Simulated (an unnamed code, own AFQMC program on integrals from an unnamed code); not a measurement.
# ScCl2 (doublet): quantum Monte Carlo beside coupled cluster as a fragment species, def2-TZVP

How near does AFQMC come to the top of the ladder for ScCl2 (doublet)?

Program: unnamed code, Gaussian basis, and an in-house AFQMC program on its integrals; all values are calculated. Level of theory: def2-TZVP, frozen cores. These are calculated values, not measurements.

Plan: CCSD(T) on UHF; CCSD(T) on UHF; PBE (unrestricted); CCSD(T) on UHF; r2SCAN (unrestricted); PBE0 (unrestricted); B3LYP (unrestricted); wB97M-V (unrestricted); B2PLYP (unrestricted); Phaseless AFQMC, CISD trial on UHF.

1 further run of the same task is left out (it didn't finish). Runs told in other sessions of the task aren't counted.

## Step 1: The geometry

The geometry is a PBE0/def2-SVP stationary point (not a proven minimum).

3 atoms, charge 0, spin multiplicity 2.

Atoms are counted from 1 here; the program's logs count them from 0.

Bond lengths: Sc1–Cl2 2.279 Å, Sc1–Cl3 2.280 Å. Angles: Cl2–Sc1–Cl3 135.3°.

## Step 2: CCSD(T) on UHF

The input, in.yaml:

```yaml
crystal:
  periodic: [false, false, false]
  atoms:
    - {symbol: Sc, position_ang: [0.032900, -0.667743, -0.032680]}
    - {symbol: Cl, position_ang: [2.149598, -0.922849, 0.773164]}
    - {symbol: Cl, position_ang: [-1.593699, -2.076208, -0.786484]}
basis:
  gaussian: {orbitals: def2-TZVP}
magnetization: {spin_polarized: true, initial_magnetization: 1}
correlation: {method: ccsd_t, electrons: outside_noble_gas, hamiltonian_folder: ham}
```

Launch:

```console
dft run in.yaml --threads 1 --pin off --events-out ev --progress --plain --max-ram 15360MiB --backend cuda --devices 0, --max-vram 18GiB
```

Log:

```text
Functional definition: HF
  name "HF"
  cite "Fock, Z. Phys. 61, 126 (1930) doi:10.1007/BF01340294"
  parent pbe
  exchange = exact_x
  correlation = 0
867 factors; integrals over basis functions are off by at most 1.1e-3 eV
mean field evaluation 1: about -45683.8862 eV, gradient 1.7e1 eV
mean field evaluation 2: about -45683.9542 eV, gradient 1.7e1 eV
mean field evaluation 4: about -45686.4244 eV, gradient 2.2e0 eV
mean field evaluation 8: about -45686.6192 eV, gradient 4.9e-1 eV
mean field evaluation 16: about -45686.6736 eV, gradient 7.5e-1 eV
mean field evaluation 32: about -45681.9002 eV, gradient 5.7e0 eV
mean field evaluation 64: about -45686.6478 eV, gradient 2.3e-1 eV
mean field evaluation 96: about -45684.1351 eV, gradient 1.2e1 eV
mean field evaluation 128: about -45686.6851 eV, gradient 1.2e-2 eV
mean field evaluation 160: about -45686.6817 eV, gradient 6.0e-1 eV
mean field evaluation 192: about -45686.6709 eV, gradient 8.8e-2 eV
mean field evaluation 224: about -45686.5611 eV, gradient 1.8e0 eV
mean field evaluation 256: about -45686.6525 eV, gradient 4.8e-1 eV
mean field evaluation 288: about -45684.2406 eV, gradient 1.4e1 eV
mean field evaluation 320: about -45680.2031 eV, gradient 3.1e0 eV
mean field evaluation 352: about -45686.5864 eV, gradient 3.2e-1 eV
mean field evaluation 384: about -45686.6829 eV, gradient 1.4e-1 eV
mean field evaluation 416: about -45683.1597 eV, gradient 5.7e0 eV
mean field evaluation 448: about -45686.6559 eV, gradient 1.8e-1 eV
mean field evaluation 480: about -45685.5018 eV, gradient 8.1e0 eV
mean field evaluation 512: about -45683.7707 eV, gradient 1.2e1 eV
mean field evaluation 544: about -45679.6587 eV, gradient 1.9e-2 eV
mean field evaluation 576: about -45686.6557 eV, gradient 1.4e0 eV
mean field evaluation 608: about -45683.9445 eV, gradient 1.4e1 eV
mean field -45686.68509551 eV, -1678.9547097125 hartree, gradient 3.8e-6 eV, S^2 0.752592; 17 other end points of the search recorded, 0 dependent functions left out
determinant -45686.68509551 eV, -1678.9547097125 hartree, with singles and doubles -45698.82061457 eV, -1679.4006818124 hartree
determinant -45686.65671097 eV, -1678.9536666001 hartree, with singles and doubles -45698.73662329 eV, -1679.3975951897 hartree
determinant -45685.92519887 eV, -1678.9267840261 hartree, with singles and doubles -45698.04316096 eV, -1679.3721109192 hartree
determinant -45685.73229165 eV, -1678.9196948168 hartree, with singles and doubles -45697.88145655 eV, -1679.3661683918 hartree
determinant -45686.68509551 eV, -1678.9547097125 hartree, with singles and doubles -45698.86850525 eV, -1679.4024417623 hartree
determinant -45686.65671097 eV, -1678.9536666001 hartree, with singles and doubles -45698.72168142 eV, -1679.3970460861 hartree
19 core orbitals not correlated: weight in the atoms' cores, before any rotation towards them, 0.993 or more for the frozen orbitals, at most 0.006 for the correlated occupied ones
reference -45686.68509551 eV, -1678.9547097125 hartree; 9, 8 occupied and 91, 92 virtual orbitals, 867 factors
second order -11.15467115 eV of doubles, -0.00000000 eV of singles
cycle   1  -12.18341087 eV  change   -1.1e-6 eV  update   3.5e-6
perturbative correction -0.53191266 eV, -0.0195474297 hartree
Total energy: -45699.40041904 eV, -1679.4219892336 hartree
```

Wall time 8.5 s (1 × NVIDIA H100 80GB HBM3 with 1 thread of AMD EPYC 7R13 (Zen 3), shared host); peak host memory 3.1 GiB.

From the report: ⟨S²⟩ of the determinant 0.753 (pure doublet: 0.75); correlation -12.7153 eV; T1 0.090; largest double amplitude 0.03.

This run also writes the integrals to the folder ham.

## Step 3: CCSD(T) on UHF

in.yaml: that of step 2 with these lines changed.

```diff
@@ -7,4 +7,4 @@
 basis:
-  gaussian: {orbitals: def2-TZVP}
+  gaussian: {orbitals: def2-TZVPP}
 magnetization: {spin_polarized: true, initial_magnetization: 1}
-correlation: {method: ccsd_t, electrons: outside_noble_gas, hamiltonian_folder: ham}
+correlation: {method: ccsd_t, electrons: outside_noble_gas}
```

Same command.

Log:

```text
Functional definition: HF
  name "HF"
  cite "Fock, Z. Phys. 61, 126 (1930) doi:10.1007/BF01340294"
  parent pbe
  exchange = exact_x
  correlation = 0
938 factors; integrals over basis functions are off by at most 1.3e-3 eV
mean field evaluation 1: about -45683.8959 eV, gradient 1.7e1 eV
mean field evaluation 2: about -45684.0114 eV, gradient 1.7e1 eV
mean field evaluation 4: about -45686.5024 eV, gradient 2.2e0 eV
mean field evaluation 8: about -45686.6946 eV, gradient 4.8e-1 eV
mean field evaluation 16: about -45686.7377 eV, gradient 6.3e-1 eV
mean field evaluation 32: about -45684.9603 eV, gradient 8.9e0 eV
mean field evaluation 64: about -45686.7210 eV, gradient 2.0e-1 eV
mean field evaluation 96: about -45686.6940 eV, gradient 1.8e0 eV
mean field evaluation 128: about -45686.7292 eV, gradient 5.2e-5 eV
mean field evaluation 160: about -45686.7416 eV, gradient 1.9e-1 eV
mean field evaluation 192: about -45686.6734 eV, gradient 5.1e-1 eV
mean field evaluation 224: about -45685.9820 eV, gradient 1.1e0 eV
mean field evaluation 256: about -45686.6796 eV, gradient 1.3e-1 eV
mean field evaluation 288: about -45686.7152 eV, gradient 8.1e-1 eV
mean field evaluation 320: about -45683.1474 eV, gradient 5.6e-1 eV
mean field evaluation 352: about -45682.8783 eV, gradient 3.6e0 eV
mean field evaluation 384: about -45686.7267 eV, gradient 3.3e-1 eV
mean field evaluation 416: about -45685.5697 eV, gradient 2.8e0 eV
mean field evaluation 448: about -45683.0762 eV, gradient 5.8e0 eV
mean field evaluation 480: about -45686.7234 eV, gradient 8.1e-1 eV
mean field evaluation 512: about -45686.7548 eV, gradient 4.1e-4 eV
mean field evaluation 544: about -45683.0303 eV, gradient 1.9e-2 eV
mean field -45686.75479166 eV, -1678.9572709987 hartree, gradient 6.7e-6 eV, S^2 0.752716; 15 other end points of the search recorded, 0 dependent functions left out
determinant -45686.75479166 eV, -1678.9572709987 hartree, with singles and doubles -45699.15480379 eV, -1679.4129630396 hartree
determinant -45686.72916596 eV, -1678.9563292719 hartree, with singles and doubles -45699.07358026 eV, -1679.4099781298 hartree
determinant -45685.99699816 eV, -1678.9294226013 hartree, with singles and doubles -45698.38250695 eV, -1679.3845816541 hartree
determinant -45685.80446405 eV, -1678.9223471033 hartree, with singles and doubles -45698.22588893 eV, -1679.3788260480 hartree
determinant -45686.75479166 eV, -1678.9572709987 hartree, with singles and doubles -45699.19646841 eV, -1679.4144941860 hartree
determinant -45686.72916596 eV, -1678.9563292719 hartree, with singles and doubles -45699.05632532 eV, -1679.4093440224 hartree
19 core orbitals not correlated: weight in the atoms' cores, before any rotation towards them, 0.993 or more for the frozen orbitals, at most 0.006 for the correlated occupied ones
reference -45686.75479166 eV, -1678.9572709987 hartree; 9, 8 occupied and 120, 121 virtual orbitals, 938 factors
second order -11.45191912 eV of doubles, -0.00000000 eV of singles
cycle   1  -12.44167736 eV  change   -6.1e-7 eV  update   2.7e-6
perturbative correction -0.55991249 eV, -0.0205764045 hartree
Total energy: -45699.75638150 eV, -1679.4350706128 hartree
```

Run time: 11 s. Hardware: 1 × NVIDIA H100 80GB HBM3 with 1 thread of AMD EPYC 7R13 (Zen 3), shared host; peak host memory 3.1 GiB.

From the report: ⟨S²⟩ of the determinant 0.753 (pure doublet: 0.75); correlation -13.0016 eV; T1 0.089; largest double amplitude 0.02.

## Step 4: PBE (unrestricted)

in.yaml: that of step 3 with these lines changed.

```diff
@@ -7,4 +7,5 @@
 basis:
-  gaussian: {orbitals: def2-TZVPP}
+  gaussian: {orbitals: def2-TZVP}
 magnetization: {spin_polarized: true, initial_magnetization: 1}
-correlation: {method: ccsd_t, electrons: outside_noble_gas}
+hamiltonian: {xc: {name: PBE}}
+output: {orbitals: {seedname: orbitals}}
```

Launch:

```console
dft run in.yaml --threads 1 --pin off --events-out ev --progress --plain --max-ram 5120MiB --backend cpu
```

Log:

```text
Functional definition: PBE
  name "PBE"
  cite "Perdew, Burke & Ernzerhof, Phys. Rev. Lett. 77, 3865 (1996) doi:10.1103/PhysRevLett.77.3865"
  parent pbe
  parameter kappa = 0.804
  parameter beta = 0.06672455060314922
  exchange = pbe_x(kappa = kappa, mu = beta*pi^2/3)
  correlation = pbe_c(beta = beta)
960 factors; their error is unknown
mean field evaluation 1: about -45729.8980 eV, gradient 2.6e1 eV
mean field evaluation 2: about -45723.3254 eV, gradient 4.3e1 eV
mean field evaluation 4: about -45733.1455 eV, gradient 6.4e0 eV
mean field evaluation 8: about -45733.3561 eV, gradient 1.0e-1 eV
mean field evaluation 16: about -45733.3183 eV, gradient 4.8e-4 eV
mean field evaluation 32: about -45732.9791 eV, gradient 4.0e-1 eV
mean field evaluation 64: about -45733.3131 eV, gradient 8.5e-1 eV
mean field evaluation 96: about -45733.0905 eV, gradient 9.9e-1 eV
mean field -45733.31825682 eV, -1680.6684467816 hartree, gradient 5.1e-6 eV, S^2 0.751702; 10 other end points of the search recorded, 0 dependent functions left out
reference -45733.31830930 eV, -1680.6684487104 hartree; 28, 27 occupied and 91, 92 virtual orbitals, 960 factors
Total energy: -45733.31830930 eV, -1680.6684487104 hartree
```

Run time: 24 s. Hardware: 1 thread of AMD EPYC 7R13 (Zen 3), shared host; peak memory 3.1 GiB.

From the report: ⟨S²⟩ of the determinant 0.752 (pure doublet: 0.75).

## Step 5: CCSD(T) on UHF

in.yaml: that of step 4 with these lines changed.

```diff
@@ -7,5 +7,4 @@
 basis:
-  gaussian: {orbitals: def2-TZVP}
+  gaussian: {orbitals: "def2-QZVPP.json"}
 magnetization: {spin_polarized: true, initial_magnetization: 1}
-hamiltonian: {xc: {name: PBE}}
-output: {orbitals: {seedname: orbitals}}
+correlation: {method: ccsd_t, electrons: outside_noble_gas}
```

Launch:

```console
dft run in.yaml --threads 1 --pin off --events-out ev --progress --plain --max-ram 15360MiB --backend cuda --devices 0, --max-vram 18GiB
```

Log:

```text
Functional definition: HF
  name "HF"
  cite "Fock, Z. Phys. 61, 126 (1930) doi:10.1007/BF01340294"
  parent pbe
  exchange = exact_x
  correlation = 0
1447 factors; integrals over basis functions are off by at most 5.8e-4 eV
mean field evaluation 1: about -45685.0626 eV, gradient 1.7e1 eV
mean field evaluation 2: about -45685.1233 eV, gradient 1.7e1 eV
mean field evaluation 4: about -45687.5689 eV, gradient 2.3e0 eV
mean field evaluation 8: about -45687.7616 eV, gradient 5.3e-1 eV
mean field evaluation 16: about -45687.8179 eV, gradient 9.3e-1 eV
mean field evaluation 32: about -45686.1699 eV, gradient 1.3e1 eV
mean field evaluation 64: about -45687.8091 eV, gradient 2.2e0 eV
mean field evaluation 96: about -45685.1801 eV, gradient 6.9e0 eV
mean field evaluation 128: about -45687.8370 eV, gradient 1.5e-5 eV
mean field evaluation 160: about -45687.8360 eV, gradient 7.7e-1 eV
mean field evaluation 192: about -45687.6565 eV, gradient 1.3e0 eV
mean field evaluation 224: about -45687.0750 eV, gradient 1.1e0 eV
mean field evaluation 256: about -45683.0720 eV, gradient 7.3e0 eV
mean field evaluation 288: about -45687.7731 eV, gradient 2.3e0 eV
mean field evaluation 320: about -45684.1639 eV, gradient 3.1e-1 eV
mean field evaluation 352: about -45683.9320 eV, gradient 5.1e0 eV
mean field evaluation 384: about -45686.9640 eV, gradient 2.5e0 eV
mean field evaluation 416: about -45687.8076 eV, gradient 5.9e-1 eV
mean field evaluation 448: about -45687.8370 eV, gradient 2.3e-3 eV
mean field evaluation 480: about -45681.6276 eV, gradient 1.0e1 eV
mean field evaluation 512: about -45687.7835 eV, gradient 7.7e-2 eV
mean field evaluation 544: about -45681.6470 eV, gradient 8.1e0 eV
mean field -45687.83697953 eV, -1678.9970406695 hartree, gradient 3.0e-6 eV, S^2 0.752914; 15 other end points of the search recorded, 0 dependent functions left out
determinant -45687.83697953 eV, -1678.9970406695 hartree, with singles and doubles -45701.37026122 eV, -1679.4943795983 hartree
determinant -45687.81523981 eV, -1678.9962417497 hartree, with singles and doubles -45701.30717812 eV, -1679.4920613371 hartree
determinant -45687.09186260 eV, -1678.9696581273 hartree, with singles and doubles -45700.64172054 eV, -1679.4676062224 hartree
determinant -45686.89726962 eV, -1678.9625069673 hartree, with singles and doubles -45700.47984808 eV, -1679.4616575192 hartree
determinant -45687.83697953 eV, -1678.9970406695 hartree, with singles and doubles -45701.32505262 eV, -1679.4927182130 hartree
determinant -45687.81523981 eV, -1678.9962417497 hartree, with singles and doubles -45701.21996135 eV, -1679.4888561801 hartree
19 core orbitals not correlated: weight in the atoms' cores, before any rotation towards them, 0.993 or more for the frozen orbitals, at most 0.006 for the correlated occupied ones
reference -45687.83697953 eV, -1678.9970406695 hartree; 9, 8 occupied and 205, 206 virtual orbitals, 1447 factors
second order -12.57821738 eV of doubles, -0.00000000 eV of singles
cycle   1  -13.48807390 eV  change   -8.1e-7 eV  update   3.8e-6
perturbative correction -0.64960138 eV, -0.0238724102 hartree
Total energy: -45701.97465481 eV, -1679.5165906531 hartree
```

It took 21 s on 1 × NVIDIA H100 80GB HBM3 with 1 thread of AMD EPYC 7R13 (Zen 3), shared host; peak host memory 3.1 GiB.

From the report: ⟨S²⟩ of the determinant 0.753 (pure doublet: 0.75); correlation -14.1377 eV; T1 0.074; largest double amplitude 0.02.

[end of part 1 of 2]
